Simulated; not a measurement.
# LiZn3 (Fm-3m): supercell folding check

Aim: a supercell folding check, for LiZn3 (Fm-3m), run from a script.

Computed with the Python package of the program. Level of theory: DFT PBEsol, plane waves, PAW.

## Step 1: The structure

Symmetry: Fm-3m, No. 225, cubic system. Conventional cell: a = 6.022 Å, b = 6.022 Å, c = 6.022 Å, α = 90.00°, β = 90.00°, γ = 90.00°. Around Li (site symmetry m-3m) lie 8 Zn at 2.61 Å. Zn (site symmetry -43m) has 4 Li at 2.61 Å and 4 Zn at 2.61 Å as nearest neighbours. Around Zn (site symmetry m-3m) lie 8 Zn at 2.61 Å.

The script holds or builds the structure itself.

## Step 2: The code

fold_lizn3.py reads:

```python
# -*- coding: utf-8 -*-
"""A supercell of LiZn3 must give the energy of the small cell."""

import warnings

import dft as az
import pandas as pd
from pymatgen.core import Lattice, Structure
from pymatgen.io.ase import AseAtomsAdaptor


def main():
    warnings.simplefilter("ignore", az.DeckWarning)

    pmg_structure = Structure(
        Lattice([(0.0, 3.011111, 3.011111), (3.011111, 0.0, 3.011111), (3.011111, 3.011111, 0.0)]),
        ["Li", "Zn", "Zn", "Zn"],
        [
            (0.0, 0.0, 0.0),
            (0.25, 0.25, 0.25),
            (0.75, 0.75, 0.75),
            (0.5, 0.5, 0.5),
        ],
    )
    xtal = az.Crystal.from_ase(AseAtomsAdaptor.get_atoms(pmg_structure))

    # the mesh shrinks as the cell grows, so that all cells sample the same points
    mesh = (6, 6, 6)
    rows = []
    for repeats in [(1, 1, 1), (2, 1, 1)]:
        calc = (
            xtal.supercell(*repeats).calculation()
            .functional("pbesol")
            .basis(470)
            .occupations(az.OccupationsMethod.COLD, width=100 * az.meV)
            .kpoints(*(k // n for k, n in zip(mesh, repeats)))
        )
        rep = calc.run(threads=1).report
        n = len(rep["lattice"]["sites"])
        rows.append((repeats, n, rep["free_energy_ev"] / n, rep["fermi_energy_ev"], rep["n_kpoints"], rep["n_symmetry_ops"]))
    print(pd.DataFrame(rows, columns=["repeats", "atoms", "F/atom eV", "Fermi level eV", "k-points", "symmetry operations"]).round(4).to_string(index=False))


if __name__ == "__main__":
    main()
```

## Step 3: The calls as engine input

The package turns the script's settings into the engine's input (first run):

```yaml
crystal:
  lattice:
    - [0.0, 3.011111, 3.011111]
    - [3.011111, 0.0, 3.011111]
    - [3.011111, 3.011111, 0.0]
  atoms:
    - { symbol: Li, position: [0.0, 0.0, 0.0] }
    - { symbol: Zn, position: [0.25, 0.25, 0.25] }
    - { symbol: Zn, position: [0.75, 0.75, 0.75] }
    - { symbol: Zn, position: [0.5, 0.5, 0.5] }
basis:
  ecutwfc: 470.0
kpoints:
  mp_grid:
    grid: [6, 6, 6]
hamiltonian:
  xc: pbesol
scf:
  occupations:
    method: cold
    width: 0.1
```

## Step 4: Launch

On the command line:

```console
python fold_lizn3.py
```

What it wrote:

```text
  repeats  atoms  F/atom eV  Fermi level eV  k-points  symmetry operations
(1, 1, 1)      4 -2511.5899           9.654        16                   48
(2, 1, 1)      8 -2511.5899           9.654        16                   24
```

It took 10 s on 1 thread of Arm Neoverse V1, shared host; peak memory 0.55 GiB.

## Step 5: What changed from run to run

The engine's inputs for the other runs:

Run 2, against run 1:

```diff
@@ -10,0 +11 @@
+  supercell: [2, 1, 1]
@@ -15 +16 @@
-    grid: [6, 6, 6]
+    grid: [3, 6, 6]
```

## Step 6: What the script built

Run 2 starts from these 8 atoms:

```xyz
8
Lattice="0.000 6.022 6.022 3.011 0.000 3.011 3.011 3.011 0.000" Properties=species:S:1:pos:R:3 pbc="T T T"
Li    0.000    0.000    0.000
Zn    1.506    1.506    1.506
Zn    4.517    4.517    4.517
Zn    3.011    3.011    3.011
Li    0.000    3.011    3.011
Zn    1.506    4.517    4.517
Zn    4.517    7.528    7.528
Zn    3.011    6.022    6.022
```

Lines on the test bed's own set-up are left out of the output.

A comment line of the script is reworded here; the code is as run.

## Step 7: Run by run

From the records of these 2 runs:

```
run           system     k mesh  energy from run 2 (meV/atom)  SCF cycles  CPU time (s)
  1  LiZn3 (4 atoms)  [6, 6, 6]                          0.00           7           1.5
  2  LiZn3 (8 atoms)  [3, 6, 6]                          0.00           7           7.2
```

Energies are free energies F = E - TS of the smeared occupations. 

## Step 8: Summary of results

| quantity | value |
| --- | --- |
| runs compared | 2 |
| largest difference per atom | 0.000 meV |

Cells and meshes that sample the same points give the same energy per atom. In CPU time, run 2 (LiZn3 (8 atoms)) cost about 4.7 times as much as run 1 (LiZn3 (4 atoms)). Reading the output:
- For a metal this k-point mesh is coarse: on a finer one energies can move by several to tens of meV an atom and pressures by half a GPa or more, differences at one mesh by less.
- The structure comes from a database of computed cells and needn't be a stable or known phase.
- The count of operations in a supercell holds its pure translations too, and an uneven repeat can lower the point group.
